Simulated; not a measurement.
**Molecular dynamics of YCo**

The input (input.yaml):

```yaml
accuracy: low
crystal:
  lattice:
    - [2.16609, 5.463876, 4.029946]
    - [2.16609, -5.463876, 4.029946]
    - [8.664358, 0.0, 0.0]
  atoms:
    - { symbol: "Y", position: [0.4822224, 0.7677776, 0.1875] }
    - { symbol: "Y", position: [0.0177776, 0.7322224, 0.0625] }
    - { symbol: Co, position: [0.1782069, 0.0717931, 0.1875] }
    - { symbol: Co, position: [0.3217931, 0.4282069, 0.0625] }
    - { symbol: "Y", position: [0.4822224, 0.7677776, 0.6875] }
    - { symbol: "Y", position: [0.0177776, 0.7322224, 0.5625] }
    - { symbol: Co, position: [0.1782069, 0.0717931, 0.6875] }
    - { symbol: Co, position: [0.3217931, 0.4282069, 0.5625] }
    - { symbol: "Y", position: [0.9822224, 0.2677776, 0.4375] }
    - { symbol: "Y", position: [0.5177776, 0.2322224, 0.3125] }
    - { symbol: Co, position: [0.6782069, 0.5717931, 0.4375] }
    - { symbol: Co, position: [0.8217931, 0.9282069, 0.3125] }
    - { symbol: "Y", position: [0.9822224, 0.2677776, 0.9375] }
    - { symbol: "Y", position: [0.5177776, 0.2322224, 0.8125] }
    - { symbol: Co, position: [0.6782069, 0.5717931, 0.9375] }
    - { symbol: Co, position: [0.8217931, 0.9282069, 0.8125] }
basis:
  ecutwfc: 420.0
kpoints:
  mp_grid: { grid: [3, 3, 2] }
hamiltonian:
  xc: lda
scf:
  occupations: { method: fermi_dirac, width: 0.3 }
  lower_state_search: "off"
md:
  timestep: 2.25
  n_steps: 140
  ensemble: nvt_langevin
  temperature: 3500.0
  initial_velocities: maxwell_boltzmann
  seed: 144246
  friction: 0.02
```

Command:

```bash
$ dft run input.yaml --threads 4 --pin off --max-ram 10240MiB --backend cpu --events-out ev --progress --plain --runs-dir out
```

It starts from an unrelaxed structure (largest force component 0.59 eV/Å).

Output, in part (step lines):

```
md step     0: t =     0.00 fs  T =  3281.3 K  F+E_penalty+E_count = -70468.58515770 eV  E_kin = 6.786150 eV  (10 SCF iters)
md step     1: t =     2.25 fs  T =  3437.0 K  F+E_penalty+E_count = -70468.53693770 eV  E_kin = 7.108196 eV  (9 SCF iters)
md step     2: t =     4.50 fs  T =  3485.0 K  F+E_penalty+E_count = -70468.46614675 eV  E_kin = 7.207575 eV  (9 SCF iters)
md step     3: t =     6.75 fs  T =  3239.4 K  F+E_penalty+E_count = -70468.37795599 eV  E_kin = 6.699531 eV  (9 SCF iters)
md step     4: t =     9.00 fs  T =  3378.3 K  F+E_penalty+E_count = -70468.28116299 eV  E_kin = 6.986882 eV  (9 SCF iters)
md step     5: t =    11.25 fs  T =  3251.3 K  F+E_penalty+E_count = -70468.17165567 eV  E_kin = 6.724226 eV  (7 SCF iters)
md step     6: t =    13.50 fs  T =  3181.8 K  F+E_penalty+E_count = -70468.04931478 eV  E_kin = 6.580529 eV  (7 SCF iters)
md step     7: t =    15.75 fs  T =  2646.5 K  F+E_penalty+E_count = -70467.91802230 eV  E_kin = 5.473447 eV  (8 SCF iters)
[... lines left out ...]
md step   139: t =   312.75 fs  T =  4348.1 K  F+E_penalty+E_count = -70461.12870453 eV  E_kin = 8.992590 eV  (8 SCF iters)
md step   140: t =   315.00 fs  T =  4675.1 K  F+E_penalty+E_count = -70461.16580193 eV  E_kin = 9.668757 eV  (10 SCF iters)
```

The steps, from the saved trajectory:

```csv
time (fs),T (K),potential energy less start (eV)
0,3281,0.000
9,3378,0.304
18,2391,0.793
27,2881,1.466
36,3500,2.348
45,3414,3.345
54,3600,4.318
63,2800,4.987
72,3092,6.190
81,2662,7.480
90,2820,7.913
99,4318,7.786
108,3960,7.558
117,3889,7.058
126,4081,6.370
135,4715,5.466
144,4885,4.701
153,4881,4.634
162,3959,5.314
171,3467,5.881
180,4420,5.868
189,4944,6.131
198,4399,6.492
207,4073,6.647
216,3136,6.537
225,3511,6.470
234,2728,6.496
243,2549,6.618
252,2674,6.820
261,2525,6.892
270,3415,7.112
279,2875,7.904
288,2711,8.418
297,2867,8.179
306,3387,7.689
315,4675,7.419
```

All steps were run. A run of 0.32 ps of so small a system gives no equilibrium averages. Spin polarisation was left off. Limits of this set-up: coarse k mesh, magnetic elements without spin, low accuracy level.

Mean squared displacements from the first frame to the last, about the centre of mass: Y 0.33 Å², Co 1.28 Å².

Last frame:

```xyz
16
Lattice="2.1661 5.4639 4.0299 2.1661 -5.4639 4.0299 8.6644 0.0000 0.0000" Properties=species:S:1:pos:R:3
Y 4.633 -1.093 5.034
Y 1.788 -3.537 2.633
Co 2.024 0.499 -0.292
Co 2.384 -0.539 1.654
Y 8.483 -1.719 4.898
Y 7.282 -3.856 2.940
Co 6.416 0.491 1.641
Co 6.858 1.593 3.284
Y 6.303 3.732 4.613
Y 3.860 1.148 2.387
Co 6.313 0.452 5.069
Co 7.352 -0.849 6.516
Y 11.145 3.797 4.435
Y 9.130 1.883 2.466
Co 10.966 1.584 4.398
Co 10.774 -0.875 7.335
```

Time of the run: 20 min on 4 threads of Intel(R) Xeon(R) 6975P-C (Granite Rapids), with other jobs on the host, peak memory 2 GiB.
